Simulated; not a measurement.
# LiY3: single points about a listed cell, part 2 of 2

How do energy, forces, pressure and gap of LiY3 change under moves of single atoms, further strains and shifts, swapped elements, distortions that keep the symmetry? Each case is one self-consistent run.

DFT PBEsol, scalar-relativistic, plane waves, PAW. The steps go on from the part before.

## Step 6: A distortion of lower symmetry

The change: strain xx, yy, zz, yz, xz, xy = +4.7, +4.7, -1.3, -1.5, +1.5, -6.0 %; atoms moved by 0.10 Å root mean square, at most 0.14 Å.

The input, input.yaml:

```yaml
crystal:
  lattice:
    - [-0.1765073015, 4.0262462033, 3.7933080434]
    - [4.1412138403, -0.2914749385, 3.9082756803]
    - [3.8497389018, 3.8497389018, 0.0]
  atoms:
    - { symbol: Li, position: [0.0, 0.0, 0.0] }
    - { symbol: "Y", position: [0.2460717276, 0.2806857082, 0.2366212821] }
    - { symbol: "Y", position: [0.7539282724, 0.7193142918, 0.7633787179] }
    - { symbol: "Y", position: [0.5, 0.5, 0.5] }
basis:
  ecutwfc: 420
kpoints:
  mp_grid: { grid: [8, 8, 8] }
hamiltonian:
  xc: pbesol
scf:
  occupations: { method: gaussian, width: 0.1 }
output:
  forces: true
  stress: true
  eigenvalues: true
```

Run with:

```sh
$ dft run input.yaml --threads 1 --pin off --max-ram 1331MiB --backend cpu --events-out ev --progress --plain --runs-dir out
```

The program printed, cut to the lines that bear on the results:

```text
Warning: RAYON_NUM_THREADS=1 ignored (pool sized by the plan → 1); use --threads N
[...]
Pseudopotentials: kind: paw
Pseudopotential: Li, paw, valence charge 3, recommended cutoff 420 eV (normal), Li.paw
Pseudopotential: Y, paw, valence charge 11, recommended cutoff 420 eV (normal), Y.paw
Functional definition: PBEsol
[...]
Crystal: 4 atoms, lattice volume = 127.966 Å³
Basis set: ecut = 420 eV, 2509 PW (Γ), exchange–correlation on 80×80×80 points (8 copies of the dense FFT grid, shifted against one another)
Bands: 22, of which v1, the nominal top of the filled ones, is band 18 counted from 1 (17 counted from 0)
Symmetry: 4 space group operations
Space group: C2/m (ITA 12), of the structure as read, at distance tolerance 5.0e-5 Å
k-points: 150 of 512
[...]
SCF iter   1: F=—  HF=-11587.025646 eV  |F-HF|=—  |Δ(HF+E_count)|=         —  Δρ=3.01e-3  dr2=1.06e-2  ethr=1.77e-3  ⟨swp⟩=4.6  Hψ=14351  notcnv=0
[...]
SCF iter   6: F=-11587.023718 eV  HF=-11587.023718 eV  |F-HF|=7.33e-10  |Δ(HF+E_count)|=   1.79e-8  Δρ=2.73e-6  dr2=1.03e-8  ethr=2.78e-10  ⟨swp⟩=4.9  Hψ=12804  notcnv=0
[...]
SCF converged after 6 iterations
Free energy (F): -11587.023718 eV
[...]
E sigma→0 (E₀):  -11587.009156 eV
Entropy (-TS):   -0.029124 eV (-7.281 meV/atom)
Fermi energy:    7.080372 eV
[...]
--- Forces (eV/Å), atoms counted from 1 ---
  atom   1  Li     0.00000000     0.00000000    -0.00000000
  atom   2  Y     -0.09011851     0.09011851    -0.43585259
  atom   3  Y      0.09011851    -0.09011851     0.43585259
  atom   4  Y      0.00000000     0.00000000     0.00000000
[...]
--- Stress (GPa, compression-positive) ---
       -2.931275       3.135652      -0.803221
        3.135652      -2.931275       0.803221
       -0.803221       0.803221      -2.662619
  P = ⅓ Tr σ = -2.8417 GPa (-28.417 kbar)
--- Band table (eV; the first three rows and the last of 150) ---
[... band rows left out ...]
[...]
```

Run time: 36 s. Hardware: 1 thread of an x86-64 CPU, shared host; peak memory 0.62 GiB.

## Step 7: A change within the space group

Against the listed cell: strain xx, yy, zz, yz, xz, xy = +4.2, +4.2, +4.2, +0.0, +0.0, +0.0 %.

The input, input.yaml:

```yaml
crystal:
  lattice:
    - [0.0, 4.0623198343, 4.0623198343]
    - [4.0623198343, 0.0, 4.0623198343]
    - [4.0623198343, 4.0623198343, 0.0]
  atoms:
    - { symbol: Li, position: [0.0, 0.0, 0.0] }
    - { symbol: "Y", position: [0.25, 0.25, 0.25] }
    - { symbol: "Y", position: [0.75, 0.75, 0.75] }
    - { symbol: "Y", position: [0.5, 0.5, 0.5] }
basis:
  ecutwfc: 420
kpoints:
  mp_grid: { grid: [10, 10, 10] }
hamiltonian:
  xc: pbesol
scf:
  occupations: { method: gaussian, width: 0.1 }
output:
  forces: true
  stress: true
  eigenvalues: true
  populations: true
```

Run with:

```sh
$ dft run input.yaml --threads 1 --pin off --max-ram 1331MiB --backend cpu --events-out ev --progress --plain --runs-dir out
```

The program printed, cut to the lines that bear on the results:

```text
Warning: RAYON_NUM_THREADS=1 ignored (pool sized by the plan → 1); use --threads N
[...]
[... 4 set-up lines as earlier in the session ...]
[...]
Crystal: 4 atoms, lattice volume = 134.076 Å³
Basis set: ecut = 420 eV, 2685 PW (Γ), exchange–correlation on 80×80×80 points (8 copies of the dense FFT grid, shifted against one another)
Bands: 22, of which v1, the nominal top of the filled ones, is band 18 counted from 1 (17 counted from 0)
[... 2 set-up lines as earlier in the session ...]
k-points: 47 of 1000
[...]
SCF iter   1: F=—  HF=-11587.116735 eV  |F-HF|=—  |Δ(HF+E_count)|=         —  Δρ=3.07e-3  dr2=1.07e-2  ethr=1.77e-3  ⟨swp⟩=4.7  Hψ=4527  notcnv=0
[...]
SCF converged after 6 iterations
Free energy (F): -11587.115459 eV
[...]
E sigma→0 (E₀):  -11587.103415 eV
Entropy (-TS):   -0.024088 eV (-6.022 meV/atom)
Fermi energy:    6.746981 eV
[...]
--- Forces (eV/Å), atoms counted from 1 ---
  atom   1  Li    -0.00000000     0.00000000    -0.00000000
  atom   2  Y      0.00000000    -0.00000000     0.00000000
  atom   3  Y     -0.00000000     0.00000000    -0.00000000
  atom   4  Y      0.00000000    -0.00000000    -0.00000000
[...]
--- Stress (GPa, compression-positive) ---
       -4.468501       0.000000      -0.000000
        0.000000      -4.468501       0.000000
       -0.000000       0.000000      -4.468501
  P = ⅓ Tr σ = -4.4685 GPa (-44.685 kbar)
--- Band table (eV; the first three rows and the last of 47) ---
[... band rows left out ...]
[...]
--- Löwdin populations: 4 sites ---
  site symbol       q [e]
     0     Li      2.6768
     1      Y     10.9230
     2      Y     10.9230
     3      Y     11.1799
  spilling = 0.008256 (of n_electrons = 36.000000)
```

Run time: 16 s. Hardware: 1 thread of an x86-64 CPU, shared host; peak memory 0.45 GiB.

Per atom:

| atom | Löwdin electrons |
| --- | --- |
| Li1 | 2.68 |
| Y2 | 10.92 |
| Y3 | 10.92 |
| Y4 | 11.18 |

The Löwdin counts miss 0.30 of the 36 electrons, which the atomic orbitals do not span, so they are no charges.

## Step 8: One element swapped, cell strained: Y → Sc, first probe

The change: Sc takes all sites of Y, and lengths are scaled by 0.948 as a first guess of the size; strain xx, yy, zz, yz, xz, xy = -3.6, -3.6, -3.6, +0.0, +0.0, +0.0 %.

The input, input.yaml:

```yaml
crystal:
  lattice:
    - [0.0, 3.5672982107, 3.5672982107]
    - [3.5672982107, 0.0, 3.5672982107]
    - [3.5672982107, 3.5672982107, 0.0]
  atoms:
    - { symbol: Li, position: [0.0, 0.0, 0.0] }
    - { symbol: Sc, position: [0.25, 0.25, 0.25] }
    - { symbol: Sc, position: [0.75, 0.75, 0.75] }
    - { symbol: Sc, position: [0.5, 0.5, 0.5] }
basis:
  ecutwfc: 420
kpoints:
  mp_grid: { grid: [4, 4, 4] }
hamiltonian:
  xc: pbesol
scf:
  occupations: { method: gaussian, width: 0.1 }
output:
  forces: true
  stress: true
  eigenvalues: true
```

Run with:

```sh
$ dft run input.yaml --threads 1 --pin off --max-ram 1331MiB --backend cpu --events-out ev --progress --plain --runs-dir out
```

The program printed, cut to the lines that bear on the results:

```text
Warning: RAYON_NUM_THREADS=1 ignored (pool sized by the plan → 1); use --threads N
[...]
[... 2 set-up lines as earlier in the session ...]
Pseudopotential: Sc, paw, valence charge 11, recommended cutoff 420 eV (normal), Sc.paw
[... 1 set-up line as earlier in the session ...]
[...]
Crystal: 4 atoms, lattice volume = 90.792 Å³
Basis set: ecut = 420 eV, 1807 PW (Γ), exchange–correlation on 72×72×72 points (8 copies of the dense FFT grid, shifted against one another)
Bands: 22, of which v1, the nominal top of the filled ones, is band 18 counted from 1 (17 counted from 0)
[... 1 set-up line as earlier in the session ...]
Space group: Fm-3m (ITA 225), of the structure as read, at distance tolerance 4.5e-5 Å
k-points: 8 of 64
[...]
SCF iter   1: F=—  HF=-6536.220311 eV  |F-HF|=—  |Δ(HF+E_count)|=         —  Δρ=7.12e-3  dr2=7.27e-2  ethr=1.77e-3  ⟨swp⟩=4.1  Hψ=700  notcnv=0
[...]
SCF iter   7: F=-6536.205114 eV  HF=-6536.205114 eV  |F-HF|=8.53e-9  |Δ(HF+E_count)|=   1.97e-7  Δρ=5.71e-6  dr2=3.78e-8  ethr=2.78e-10  ⟨swp⟩=2.8  Hψ=577  notcnv=0
[...]
SCF converged after 7 iterations
Free energy (F): -6536.205114 eV
[...]
E sigma→0 (E₀):  -6536.190392 eV
Entropy (-TS):   -0.029444 eV (-7.361 meV/atom)
Fermi energy:    7.778756 eV
[...]
--- Forces (eV/Å), atoms counted from 1 ---
  atom   1  Li    -0.00000000     0.00000000     0.00000000
  atom   2  Sc    -0.00000000     0.00000000    -0.00000000
  atom   3  Sc    -0.00000000    -0.00000000    -0.00000000
  atom   4  Sc     0.00000000    -0.00000000    -0.00000000
[...]
--- Stress (GPa, compression-positive) ---
       -0.907937       0.000000      -0.000000
       -0.000000      -0.907937      -0.000000
        0.000000      -0.000000      -0.907937
  P = ⅓ Tr σ = -0.9079 GPa (-9.079 kbar)
--- Band table (eV; the first three rows and the last of 8) ---
[... band rows left out ...]
[...]
```

Run time: 2.8 s. Hardware: 1 thread of an x86-64 CPU, shared host; peak memory 0.35 GiB.

## Step 9: Substitution of an element, cell strained: Y → Sc

input.yaml, as its differences from that of step 8:

```diff
@@ -13,3 +13,3 @@
 kpoints:
-  mp_grid: { grid: [4, 4, 4] }
+  mp_grid: { grid: [10, 10, 10] }
 hamiltonian:
@@ -22 +22,2 @@
   eigenvalues: true
+  populations: true
```

Run with:

```sh
$ dft run input.yaml --threads 1 --pin off --max-ram 1331MiB --backend cpu --events-out ev --progress --plain --runs-dir out
```

The program printed, cut to the lines that bear on the results:

```text
Warning: RAYON_NUM_THREADS=1 ignored (pool sized by the plan → 1); use --threads N
[...]
[... 4 set-up lines as earlier in the session ...]
[...]
Crystal: 4 atoms, lattice volume = 90.792 Å³
Basis set: ecut = 420 eV, 1807 PW (Γ), exchange–correlation on 72×72×72 points (8 copies of the dense FFT grid, shifted against one another)
Bands: 22, of which v1, the nominal top of the filled ones, is band 18 counted from 1 (17 counted from 0)
[... 2 set-up lines as earlier in the session ...]
k-points: 47 of 1000
[...]
SCF iter   1: F=—  HF=-6536.214972 eV  |F-HF|=—  |Δ(HF+E_count)|=         —  Δρ=5.87e-3  dr2=3.96e-2  ethr=1.77e-3  ⟨swp⟩=4.0  Hψ=4123  notcnv=0
[...]
SCF converged after 7 iterations
Free energy (F): -6536.205405 eV
[...]
E sigma→0 (E₀):  -6536.193898 eV
Entropy (-TS):   -0.023013 eV (-5.753 meV/atom)
Fermi energy:    7.814634 eV
[...]
--- Forces (eV/Å), atoms counted from 1 ---
  atom   1  Li    -0.00000000     0.00000000    -0.00000000
  atom   2  Sc    -0.00000000     0.00000000     0.00000000
  atom   3  Sc    -0.00000000    -0.00000000     0.00000000
  atom   4  Sc     0.00000000    -0.00000000     0.00000000
[...]
--- Stress (GPa, compression-positive) ---
       -0.869943       0.000000       0.000000
        0.000000      -0.869943      -0.000000
       -0.000000       0.000000      -0.869943
  P = ⅓ Tr σ = -0.8699 GPa (-8.699 kbar)
--- Band table (eV; the first three rows and the last of 47) ---
[... band rows left out ...]
[...]
--- Löwdin populations: 4 sites ---
  site symbol       q [e]
     0     Li      2.7466
     1     Sc     10.8721
     2     Sc     10.8721
     3     Sc     11.0441
  spilling = 0.012920 (of n_electrons = 36.000000)
```

Run time: 12 s. Hardware: 1 thread of an x86-64 CPU, shared host; peak memory 0.41 GiB.

By site:

| atom | Löwdin electrons |
| --- | --- |
| Li1 | 2.75 |
| Sc2 | 10.87 |
| Sc3 | 10.87 |
| Sc4 | 11.04 |

The Löwdin counts miss 0.47 of the 36 electrons, which the atomic orbitals do not span, so they are no charges.

## Step 10: Summary of results

The summary covers parts 1 to 2.

```
step                                               case  energy (meV/atom)  pressure (GPa)  largest force (eV/Å)  gap on the mesh (eV)
   3                substitution of an element: Li → Na                n/a            -1.6                  0.00                  0.00
   4                            a single atom displaced               +0.0            -1.5                  0.27                  0.00
   5                    a change within the space group              -5.1*             1.5                  0.00                  0.00
   6                     a distortion of lower symmetry              +96.0            -2.8                  0.45                  0.00
   7                    a change within the space group             +72.5*            -4.5                  0.00                  0.00
   9  substitution of an element, cell strained: Y → Sc                n/a            -0.9                  0.00                  0.00
```

Energies are counted from step 4, with the smearing taken to zero; a star marks another k mesh, which can shift energies by itself, so starred rows don't rank against the others. Other atoms or functionals have another zero of energy (n/a). A gap of 0.00 means none on the mesh at this level.

Among the distorted cells of the listed formula and level the largest force, 0.45 eV/Å, comes in step 6, shared by 2 atoms. The pressure is 1.5 GPa in the smallest cell and -4.5 GPa in the largest; between them shape and moved atoms count too. The distorted cells of the listed formula and level show no gap on the mesh.
